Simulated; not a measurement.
# SiGeH4 (triplet): wB97M-V, B2PLYP, PBE-QIDH over a scan of the distance Ge1–H5 along a hydrogen transfer, cc-pVDZ, part 2 of 3

Gaussian basis; cc-pVDZ, all electrons in the functionals, frozen cores in the correlation of double hybrids and RPA. Earlier steps stand in the parts before.

### 10 wB97M-V, 1.973 Å

in.yaml reads:

```yaml
crystal:
  periodic: [false, false, false]
  atoms:
    - {symbol: Ge, position_ang: [-0.919248, 0.000000, 0.000000]}
    - {symbol: H, position_ang: [-1.430698, 1.446599, 0.000000]}
    - {symbol: H, position_ang: [-1.430698, -0.723300, 1.252792]}
    - {symbol: H, position_ang: [-1.430698, -0.723299, -1.252792]}
    - {symbol: H, position_ang: [1.053752, 0.000000, 0.000000]}
    - {symbol: Si, position_ang: [2.493752, 0.000000, 0.000000]}
basis:
  gaussian: {orbitals: cc-pVDZ}
magnetization: {spin_polarized: true, initial_magnetization: 2}
hamiltonian: {xc: {name: wB97M-V}}
output: {forces: true, orbitals: {seedname: orbitals}}
```

The run is started by

```sh
dft run in.yaml --threads 1 --pin off --events-out ev --progress --plain --max-ram 2393MiB
```

Standard output:

```text
Functional definition: wB97M-V
  name "wB97M-V"
  cite "Mardirossian & Head-Gordon, J. Chem. Phys. 144, 214110 (2016) doi:10.1063/1.4952647"
  cite "Becke, J. Chem. Phys. 107, 8554 (1997) doi:10.1063/1.475007"
  cite "Vydrov & Van Voorhis, J. Chem. Phys. 133, 244103 (2010) doi:10.1063/1.3521275"
  # Of w^i u^j: cxij and so on, Table III.
  parameter omega = 0.3/bohr
  parameter cx = 0.15
  parameter cx01 = 1.007
  parameter cx10 = 0.259
  parameter css00 = 0.443
  parameter css04 = -1.437
  parameter css10 = -4.535
  parameter css20 = -3.390
  parameter css43 = 4.278
  parameter cos00 = 1.000
  parameter cos10 = 1.358
  parameter cos20 = 2.924
  parameter cos21 = -8.812
  parameter cos60 = -1.390
  parameter cos61 = 9.142
  parameter b = 6.0
  parameter c = 0.01
  gx(w, u) = 1 - cx + cx01*u + cx10*w
  gss(w, u) = css00 + css04*u^4 + css10*w + css20*w^2 + css43*w^4*u^3
  gos(w, u) = cos00 + cos10*w + (cos20 + cos21*u)*w^2 + (cos60 + cos61*u)*w^6
  exchange = spin_sum(e_x_unif_sr(omega)*gx(b97_w, b97_u_x)) + cx*exact_x_sr(omega) + exact_x_lr(omega)
  correlation = spin_sum(e_c_pw_mod_same_spin*gss(b97_w, b97_u_same))
      + integral(e_c_pw_mod_opposite_spin*gos(b97_w_opposite, b97_u_opposite)) + vv10(b, c)
684 factors; integrals over basis functions are off by at most 1.1e-3 eV
222 factors; integrals over basis functions are off by at most 1.7e-5 eV
mean field evaluation 1: about -64450.3505 eV, gradient 5.9e0 eV
mean field evaluation 2: about -64450.7740 eV, gradient 1.8e0 eV
mean field evaluation 4: about -64450.8164 eV, gradient 6.3e-1 eV
mean field evaluation 8: about -64450.8458 eV, gradient 8.9e-2 eV
mean field evaluation 16: about -64450.8461 eV, gradient 6.6e-4 eV
mean field evaluation 32: about -64450.8461 eV, gradient 2.0e-7 eV
mean field evaluation 64: about -64450.8461 eV, gradient 1.2e-5 eV
mean field -64450.84608612 eV, -2368.5249073124 hartree, gradient 2.7e-10 eV, S^2 2.003893; 3 other end points of the search recorded, 0 dependent functions left out
the calculation of the forces begins
reference -64450.84612560 eV, -2368.5249087634 hartree; 26, 24 occupied and 39, 41 virtual orbitals, 684 factors
Total energy: -64450.84612560 eV, -2368.5249087634 hartree
Atom 0 at    -0.919248     0.000000     0.000000 Å, force    -0.721374    -0.044687    -0.000000 eV/Å
Atom 1 at    -1.430698     1.446599     0.000000 Å, force    -0.087369     0.140098    -0.000000 eV/Å
Atom 2 at    -1.430698    -0.723300     1.252792 Å, force    -0.108479    -0.060358     0.114529 eV/Å
Atom 3 at    -1.430698    -0.723299    -1.252792 Å, force    -0.108479    -0.060358    -0.114529 eV/Å
Atom 4 at     1.053752     0.000000     0.000000 Å, force    -2.226167     0.031888    -0.000000 eV/Å
Atom 5 at     2.493752     0.000000     0.000000 Å, force     3.251868    -0.006582     0.000000 eV/Å
Dipole moment:     0.210435     0.004327     0.000000 e Å
```

It took 72 s on 1 thread of AMD EPYC 9R05, shared host; peak memory 0.38 GiB.

From the report: ⟨S²⟩ of the determinant 2.004 (pure triplet: 2.00).

From 1.534 Å: +28.8 kcal/mol.

### 11 B2PLYP, 1.427 Å

in.yaml reads:

```yaml
crystal:
  periodic: [false, false, false]
  atoms:
    - {symbol: Ge, position_ang: [-0.913995, 0.000000, 0.000000]}
    - {symbol: H, position_ang: [-1.425445, 1.446599, 0.000000]}
    - {symbol: H, position_ang: [-1.425445, -0.723300, 1.252792]}
    - {symbol: H, position_ang: [-1.425445, -0.723299, -1.252792]}
    - {symbol: H, position_ang: [0.513005, 0.000000, 0.000000]}
    - {symbol: Si, position_ang: [2.499005, 0.000000, 0.000000]}
basis:
  gaussian: {orbitals: cc-pVDZ}
magnetization: {spin_polarized: true, initial_magnetization: 2}
hamiltonian: {xc: {name: B2PLYP}}
correlation: {electrons: outside_noble_gas}
```

Same command.

Standard output (excerpt; [...] marks lines left out):

```text
Functional definition: B2PLYP
  name "B2PLYP"
  cite "Grimme, J. Chem. Phys. 124, 034108 (2006) doi:10.1063/1.2148954"
  cite "Becke, Phys. Rev. A 38, 3098 (1988) doi:10.1103/PhysRevA.38.3098"
  cite "Lee, Yang & Parr, Phys. Rev. B 37, 785 (1988) doi:10.1103/PhysRevB.37.785"
[...]
682 factors; integrals over basis functions are off by at most 1.4e-3 eV
[...]
mean field -64439.65577936 eV, -2368.1136711240 hartree, gradient 6.2e-6 eV, S^2 2.008262; 2 other end points of the search recorded, 0 dependent functions left out
19 core orbitals not correlated: weight in the atoms' cores, before any rotation towards them, 0.998 or more for the frozen orbitals, at most 0.001 for the correlated occupied ones
reference -64439.65592914 eV, -2368.1136766284 hartree; 7, 5 occupied and 39, 41 virtual orbitals, 682 factors
second order -5.62259566 eV of doubles, -0.00000000 eV of singles
Total energy: -64441.17402997 eV, -2368.1694658048 hartree
```

Wall time 1.4 s (1 thread of AMD EPYC 9R05, shared host).

From the report: ⟨S²⟩ of the determinant 2.008 (pure triplet: 2.00).

### 12 B2PLYP, 1.534 Å

in.yaml reads:

```yaml
crystal:
  periodic: [false, false, false]
  atoms:
    - {symbol: Ge, position_ang: [-0.915028, 0.000000, 0.000000]}
    - {symbol: H, position_ang: [-1.426478, 1.446599, 0.000000]}
    - {symbol: H, position_ang: [-1.426478, -0.723300, 1.252792]}
    - {symbol: H, position_ang: [-1.426478, -0.723299, -1.252792]}
    - {symbol: H, position_ang: [0.619322, 0.000000, 0.000000]}
    - {symbol: Si, position_ang: [2.497972, 0.000000, 0.000000]}
basis:
  gaussian: {orbitals: cc-pVDZ}
magnetization: {spin_polarized: true, initial_magnetization: 2}
hamiltonian: {xc: {name: B2PLYP}}
correlation: {electrons: outside_noble_gas}
```

Launched as before.

Standard output (excerpt; [...] marks lines left out):

```text
Functional definition: B2PLYP
  name "B2PLYP"
  cite "Grimme, J. Chem. Phys. 124, 034108 (2006) doi:10.1063/1.2148954"
  cite "Becke, Phys. Rev. A 38, 3098 (1988) doi:10.1103/PhysRevA.38.3098"
  cite "Lee, Yang & Parr, Phys. Rev. B 37, 785 (1988) doi:10.1103/PhysRevB.37.785"
[...]
684 factors; integrals over basis functions are off by at most 1.6e-3 eV
[...]
mean field -64439.79258043 eV, -2368.1186984705 hartree, gradient 8.7e-6 eV, S^2 2.008838; 2 other end points of the search recorded, 0 dependent functions left out
19 core orbitals not correlated: weight in the atoms' cores, before any rotation towards them, 0.999 or more for the frozen orbitals, at most 0.001 for the correlated occupied ones
reference -64439.79272984 eV, -2368.1187039612 hartree; 7, 5 occupied and 39, 41 virtual orbitals, 684 factors
second order -5.68791038 eV of doubles, -0.00000000 eV of singles
Total energy: -64441.32846564 eV, -2368.1751412110 hartree
```

It took 1.3 s on 1 thread of AMD EPYC 9R05, shared host.

From the report: ⟨S²⟩ of the determinant 2.009 (pure triplet: 2.00).

### 13 B2PLYP, 1.597 Å

in.yaml reads:

```yaml
crystal:
  periodic: [false, false, false]
  atoms:
    - {symbol: Ge, position_ang: [-0.915631, 0.000000, 0.000000]}
    - {symbol: H, position_ang: [-1.427081, 1.446599, 0.000000]}
    - {symbol: H, position_ang: [-1.427080, -0.723300, 1.252792]}
    - {symbol: H, position_ang: [-1.427081, -0.723299, -1.252792]}
    - {symbol: H, position_ang: [0.681369, 0.000000, 0.000000]}
    - {symbol: Si, position_ang: [2.497369, 0.000000, 0.000000]}
basis:
  gaussian: {orbitals: cc-pVDZ}
magnetization: {spin_polarized: true, initial_magnetization: 2}
hamiltonian: {xc: {name: B2PLYP}}
correlation: {electrons: outside_noble_gas}
```

Same command.

Standard output (excerpt; [...] marks lines left out):

```text
Functional definition: B2PLYP
  name "B2PLYP"
  cite "Grimme, J. Chem. Phys. 124, 034108 (2006) doi:10.1063/1.2148954"
  cite "Becke, Phys. Rev. A 38, 3098 (1988) doi:10.1103/PhysRevA.38.3098"
  cite "Lee, Yang & Parr, Phys. Rev. B 37, 785 (1988) doi:10.1103/PhysRevB.37.785"
[...]
684 factors; integrals over basis functions are off by at most 1.6e-3 eV
[...]
mean field -64439.76811166 eV, -2368.1177992599 hartree, gradient 3.7e-6 eV, S^2 2.009198; 2 other end points of the search recorded, 0 dependent functions left out
19 core orbitals not correlated: weight in the atoms' cores, before any rotation towards them, 0.999 or more for the frozen orbitals, at most 0.001 for the correlated occupied ones
reference -64439.76826084 eV, -2368.1178047422 hartree; 7, 5 occupied and 39, 41 virtual orbitals, 684 factors
second order -5.73247437 eV of doubles, -0.00000000 eV of singles
Total energy: -64441.31602892 eV, -2368.1746841701 hartree
```

Run time: 1.5 s. Hardware: 1 thread of AMD EPYC 9R05, shared host.

From the report: ⟨S²⟩ of the determinant 2.009 (pure triplet: 2.00).

From 1.534 Å: +0.3 kcal/mol.

### 14 B2PLYP, 1.660 Å

in.yaml reads:

```yaml
crystal:
  periodic: [false, false, false]
  atoms:
    - {symbol: Ge, position_ang: [-0.916237, 0.000000, 0.000000]}
    - {symbol: H, position_ang: [-1.427687, 1.446599, 0.000000]}
    - {symbol: H, position_ang: [-1.427687, -0.723300, 1.252792]}
    - {symbol: H, position_ang: [-1.427687, -0.723299, -1.252792]}
    - {symbol: H, position_ang: [0.743763, 0.000000, 0.000000]}
    - {symbol: Si, position_ang: [2.496763, 0.000000, 0.000000]}
basis:
  gaussian: {orbitals: cc-pVDZ}
magnetization: {spin_polarized: true, initial_magnetization: 2}
hamiltonian: {xc: {name: B2PLYP}}
correlation: {electrons: outside_noble_gas}
```

Same command.

Standard output (excerpt; [...] marks lines left out):

```text
Functional definition: B2PLYP
  name "B2PLYP"
  cite "Grimme, J. Chem. Phys. 124, 034108 (2006) doi:10.1063/1.2148954"
  cite "Becke, Phys. Rev. A 38, 3098 (1988) doi:10.1103/PhysRevA.38.3098"
  cite "Lee, Yang & Parr, Phys. Rev. B 37, 785 (1988) doi:10.1103/PhysRevB.37.785"
[...]
684 factors; integrals over basis functions are off by at most 1.6e-3 eV
[...]
mean field -64439.68423137 eV, -2368.1147167162 hartree, gradient 7.4e-6 eV, S^2 2.009619; 2 other end points of the search recorded, 0 dependent functions left out
19 core orbitals not correlated: weight in the atoms' cores, before any rotation towards them, 0.999 or more for the frozen orbitals, at most 0.001 for the correlated occupied ones
reference -64439.68438032 eV, -2368.1147221900 hartree; 7, 5 occupied and 39, 41 virtual orbitals, 684 factors
second order -5.78201872 eV of doubles, -0.00000000 eV of singles
Total energy: -64441.24552538 eV, -2368.1720932125 hartree
```

Wall time 1.4 s (1 thread of AMD EPYC 9R05, shared host).

From the report: ⟨S²⟩ of the determinant 2.010 (pure triplet: 2.00).

From 1.534 Å: +1.9 kcal/mol.

### 15 B2PLYP, 1.722 Å

in.yaml reads:

```yaml
crystal:
  periodic: [false, false, false]
  atoms:
    - {symbol: Ge, position_ang: [-0.916833, 0.000000, 0.000000]}
    - {symbol: H, position_ang: [-1.428283, 1.446599, 0.000000]}
    - {symbol: H, position_ang: [-1.428283, -0.723300, 1.252792]}
    - {symbol: H, position_ang: [-1.428283, -0.723299, -1.252792]}
    - {symbol: H, position_ang: [0.805167, 0.000000, 0.000000]}
    - {symbol: Si, position_ang: [2.496167, 0.000000, 0.000000]}
basis:
  gaussian: {orbitals: cc-pVDZ}
magnetization: {spin_polarized: true, initial_magnetization: 2}
hamiltonian: {xc: {name: B2PLYP}}
correlation: {electrons: outside_noble_gas}
```

Launched as before.

Standard output (excerpt; [...] marks lines left out):

```text
Functional definition: B2PLYP
  name "B2PLYP"
  cite "Grimme, J. Chem. Phys. 124, 034108 (2006) doi:10.1063/1.2148954"
  cite "Becke, Phys. Rev. A 38, 3098 (1988) doi:10.1103/PhysRevA.38.3098"
  cite "Lee, Yang & Parr, Phys. Rev. B 37, 785 (1988) doi:10.1103/PhysRevB.37.785"
[...]
684 factors; integrals over basis functions are off by at most 1.5e-3 eV
[...]
mean field -64439.55246498 eV, -2368.1098743907 hartree, gradient 7.3e-6 eV, S^2 2.010191; 2 other end points of the search recorded, 0 dependent functions left out
19 core orbitals not correlated: weight in the atoms' cores, before any rotation towards them, 0.999 or more for the frozen orbitals, at most 0.001 for the correlated occupied ones
reference -64439.55261371 eV, -2368.1098798562 hartree; 7, 5 occupied and 39, 41 virtual orbitals, 684 factors
second order -5.83532168 eV of doubles, -0.00000000 eV of singles
Total energy: -64441.12815056 eV, -2368.1677797676 hartree
```

Run time: 1.4 s. Hardware: 1 thread of AMD EPYC 9R05, shared host.

From the report: ⟨S²⟩ of the determinant 2.010 (pure triplet: 2.00).

From 1.534 Å: +4.6 kcal/mol.

### 16 B2PLYP, 1.785 Å

in.yaml reads:

```yaml
crystal:
  periodic: [false, false, false]
  atoms:
    - {symbol: Ge, position_ang: [-0.917440, 0.000000, 0.000000]}
    - {symbol: H, position_ang: [-1.428889, 1.446599, 0.000000]}
    - {symbol: H, position_ang: [-1.428889, -0.723300, 1.252792]}
    - {symbol: H, position_ang: [-1.428889, -0.723299, -1.252792]}
    - {symbol: H, position_ang: [0.867560, 0.000000, 0.000000]}
    - {symbol: Si, position_ang: [2.495560, 0.000000, 0.000000]}
basis:
  gaussian: {orbitals: cc-pVDZ}
magnetization: {spin_polarized: true, initial_magnetization: 2}
hamiltonian: {xc: {name: B2PLYP}}
correlation: {electrons: outside_noble_gas}
```

Launched as before.

Standard output (excerpt; [...] marks lines left out):

```text
Functional definition: B2PLYP
  name "B2PLYP"
  cite "Grimme, J. Chem. Phys. 124, 034108 (2006) doi:10.1063/1.2148954"
  cite "Becke, Phys. Rev. A 38, 3098 (1988) doi:10.1103/PhysRevA.38.3098"
  cite "Lee, Yang & Parr, Phys. Rev. B 37, 785 (1988) doi:10.1103/PhysRevB.37.785"
[...]
684 factors; integrals over basis functions are off by at most 1.3e-3 eV
[...]
mean field -64439.37313270 eV, -2368.1032840510 hartree, gradient 8.6e-6 eV, S^2 2.011169; 2 other end points of the search recorded, 0 dependent functions left out
19 core orbitals not correlated: weight in the atoms' cores, before any rotation towards them, 0.999 or more for the frozen orbitals, at most 0.001 for the correlated occupied ones
reference -64439.37328121 eV, -2368.1032895086 hartree; 7, 5 occupied and 39, 41 virtual orbitals, 684 factors
second order -5.89397202 eV of doubles, -0.00000000 eV of singles
Total energy: -64440.96465366 eV, -2368.1617713673 hartree
```

It took 1.6 s on 1 thread of AMD EPYC 9R05, shared host.

From the report: ⟨S²⟩ of the determinant 2.011 (pure triplet: 2.00).

From 1.534 Å: +8.4 kcal/mol.

### 17 B2PLYP, 1.848 Å

in.yaml reads:

```yaml
crystal:
  periodic: [false, false, false]
  atoms:
    - {symbol: Ge, position_ang: [-0.918046, 0.000000, 0.000000]}
    - {symbol: H, position_ang: [-1.429496, 1.446599, 0.000000]}
    - {symbol: H, position_ang: [-1.429495, -0.723300, 1.252792]}
    - {symbol: H, position_ang: [-1.429496, -0.723299, -1.252792]}
    - {symbol: H, position_ang: [0.929954, 0.000000, 0.000000]}
    - {symbol: Si, position_ang: [2.494954, 0.000000, 0.000000]}
basis:
  gaussian: {orbitals: cc-pVDZ}
magnetization: {spin_polarized: true, initial_magnetization: 2}
hamiltonian: {xc: {name: B2PLYP}}
correlation: {electrons: outside_noble_gas}
```

The command is unchanged.

Standard output (excerpt; [...] marks lines left out):

```text
Functional definition: B2PLYP
  name "B2PLYP"
  cite "Grimme, J. Chem. Phys. 124, 034108 (2006) doi:10.1063/1.2148954"
  cite "Becke, Phys. Rev. A 38, 3098 (1988) doi:10.1103/PhysRevA.38.3098"
  cite "Lee, Yang & Parr, Phys. Rev. B 37, 785 (1988) doi:10.1103/PhysRevB.37.785"
[...]
684 factors; integrals over basis functions are off by at most 1.3e-3 eV
[...]
mean field -64439.14828407 eV, -2368.0950210161 hartree, gradient 1.7e-6 eV, S^2 2.013138; 2 other end points of the search recorded, 0 dependent functions left out
19 core orbitals not correlated: weight in the atoms' cores, before any rotation towards them, 0.999 or more for the frozen orbitals, at most 0.001 for the correlated occupied ones
reference -64439.14843239 eV, -2368.0950264666 hartree; 7, 5 occupied and 39, 41 virtual orbitals, 684 factors
second order -5.95685186 eV of doubles, -0.00000000 eV of singles
Total energy: -64440.75678239 eV, -2368.1541322390 hartree
```

Run time: 2 s. Hardware: 1 thread of AMD EPYC 9R05, shared host.

From the report: ⟨S²⟩ of the determinant 2.013 (pure triplet: 2.00).

From 1.534 Å: +13.2 kcal/mol.

### 18 B2PLYP, 1.910 Å

in.yaml reads:

```yaml
crystal:
  periodic: [false, false, false]
  atoms:
    - {symbol: Ge, position_ang: [-0.918642, 0.000000, 0.000000]}
    - {symbol: H, position_ang: [-1.430092, 1.446599, 0.000000]}
    - {symbol: H, position_ang: [-1.430092, -0.723300, 1.252792]}
    - {symbol: H, position_ang: [-1.430092, -0.723299, -1.252792]}
    - {symbol: H, position_ang: [0.991358, 0.000000, 0.000000]}
    - {symbol: Si, position_ang: [2.494358, 0.000000, 0.000000]}
basis:
  gaussian: {orbitals: cc-pVDZ}
magnetization: {spin_polarized: true, initial_magnetization: 2}
hamiltonian: {xc: {name: B2PLYP}}
correlation: {electrons: outside_noble_gas}
```

Same command.

Standard output (excerpt; [...] marks lines left out):

```text
Functional definition: B2PLYP
  name "B2PLYP"
  cite "Grimme, J. Chem. Phys. 124, 034108 (2006) doi:10.1063/1.2148954"
  cite "Becke, Phys. Rev. A 38, 3098 (1988) doi:10.1103/PhysRevA.38.3098"
  cite "Lee, Yang & Parr, Phys. Rev. B 37, 785 (1988) doi:10.1103/PhysRevB.37.785"
[...]
686 factors; integrals over basis functions are off by at most 1.1e-3 eV
[...]
mean field -64438.87864815 eV, -2368.0851120789 hartree, gradient 1.8e-6 eV, S^2 2.017543; 2 other end points of the search recorded, 0 dependent functions left out
19 core orbitals not correlated: weight in the atoms' cores, before any rotation towards them, 0.999 or more for the frozen orbitals, at most 0.001 for the correlated occupied ones
reference -64438.87879632 eV, -2368.0851175239 hartree; 7, 5 occupied and 39, 41 virtual orbitals, 686 factors
second order -6.02185011 eV of doubles, -0.00000000 eV of singles
Total energy: -64440.50469585 eV, -2368.1448682295 hartree
```

Run time: 2.1 s. Hardware: 1 thread of AMD EPYC 9R05, shared host.

From the report: ⟨S²⟩ of the determinant 2.018 (pure triplet: 2.00).

From 1.534 Å: +19.0 kcal/mol.

### 19 B2PLYP, 1.973 Å

in.yaml reads:

```yaml
crystal:
  periodic: [false, false, false]
  atoms:
    - {symbol: Ge, position_ang: [-0.919248, 0.000000, 0.000000]}
    - {symbol: H, position_ang: [-1.430698, 1.446599, 0.000000]}
    - {symbol: H, position_ang: [-1.430698, -0.723300, 1.252792]}
    - {symbol: H, position_ang: [-1.430698, -0.723299, -1.252792]}
    - {symbol: H, position_ang: [1.053752, 0.000000, 0.000000]}
    - {symbol: Si, position_ang: [2.493752, 0.000000, 0.000000]}
basis:
  gaussian: {orbitals: cc-pVDZ}
magnetization: {spin_polarized: true, initial_magnetization: 2}
hamiltonian: {xc: {name: B2PLYP}}
correlation: {electrons: outside_noble_gas}
```

Launched as before.

Standard output (excerpt; [...] marks lines left out):

```text
Functional definition: B2PLYP
  name "B2PLYP"
  cite "Grimme, J. Chem. Phys. 124, 034108 (2006) doi:10.1063/1.2148954"
  cite "Becke, Phys. Rev. A 38, 3098 (1988) doi:10.1103/PhysRevA.38.3098"
  cite "Lee, Yang & Parr, Phys. Rev. B 37, 785 (1988) doi:10.1103/PhysRevB.37.785"
[...]
684 factors; integrals over basis functions are off by at most 1.1e-3 eV
[...]
mean field -64438.54732720 eV, -2368.0729362586 hartree, gradient 2.0e-6 eV, S^2 2.029003; 4 other end points of the search recorded, 0 dependent functions left out
19 core orbitals not correlated: weight in the atoms' cores, before any rotation towards them, 0.999 or more for the frozen orbitals, at most 0.001 for the correlated occupied ones
reference -64438.54747527 eV, -2368.0729417000 hartree; 7, 5 occupied and 39, 41 virtual orbitals, 684 factors
second order -6.08684305 eV of doubles, -0.00000000 eV of singles
Total energy: -64440.19092290 eV, -2368.1333372862 hartree
```

Run time: 2.8 s. Hardware: 1 thread of AMD EPYC 9R05, shared host.

From the report: ⟨S²⟩ of the determinant 2.029 (pure triplet: 2.00).

From 1.534 Å: +26.2 kcal/mol.

### 20 PBE-QIDH, 1.427 Å

in.yaml reads:

```yaml
crystal:
  periodic: [false, false, false]
  atoms:
    - {symbol: Ge, position_ang: [-0.913995, 0.000000, 0.000000]}
    - {symbol: H, position_ang: [-1.425445, 1.446599, 0.000000]}
    - {symbol: H, position_ang: [-1.425445, -0.723300, 1.252792]}
    - {symbol: H, position_ang: [-1.425445, -0.723299, -1.252792]}
    - {symbol: H, position_ang: [0.513005, 0.000000, 0.000000]}
    - {symbol: Si, position_ang: [2.499005, 0.000000, 0.000000]}
basis:
  gaussian: {orbitals: cc-pVDZ}
magnetization: {spin_polarized: true, initial_magnetization: 2}
hamiltonian: {xc: {name: PBE-QIDH}}
correlation: {electrons: outside_noble_gas}
```

The command is unchanged.

Standard output (excerpt; [...] marks lines left out):

```text
Functional definition: PBE-QIDH
  name "PBE-QIDH"
  cite "Brémond, Sancho-García, Pérez-Jiménez & Adamo, J. Chem. Phys. 141, 031101 (2014) doi:10.1063/1.4890314"
  cite "Perdew, Burke & Ernzerhof, Phys. Rev. Lett. 77, 3865 (1996) doi:10.1103/PhysRevLett.77.3865"
[...]
682 factors; integrals over basis functions are off by at most 1.4e-3 eV
[...]
mean field -64430.84131129 eV, -2367.7897453972 hartree, gradient 2.8e-6 eV, S^2 2.012410; 2 other end points of the search recorded, 0 dependent functions left out
19 core orbitals not correlated: weight in the atoms' cores, before any rotation towards them, 0.999 or more for the frozen orbitals, at most 0.001 for the correlated occupied ones
reference -64430.84132210 eV, -2367.7897457944 hartree; 7, 5 occupied and 39, 41 virtual orbitals, 682 factors
second order -5.15726208 eV of doubles, -0.00000000 eV of singles
Total energy: -64432.56040946 eV, -2367.8529210897 hartree
```

Run time: 1.4 s. Hardware: 1 thread of AMD EPYC 9R05, shared host.

From the report: ⟨S²⟩ of the determinant 2.012 (pure triplet: 2.00).

[end of part 2 of 3]
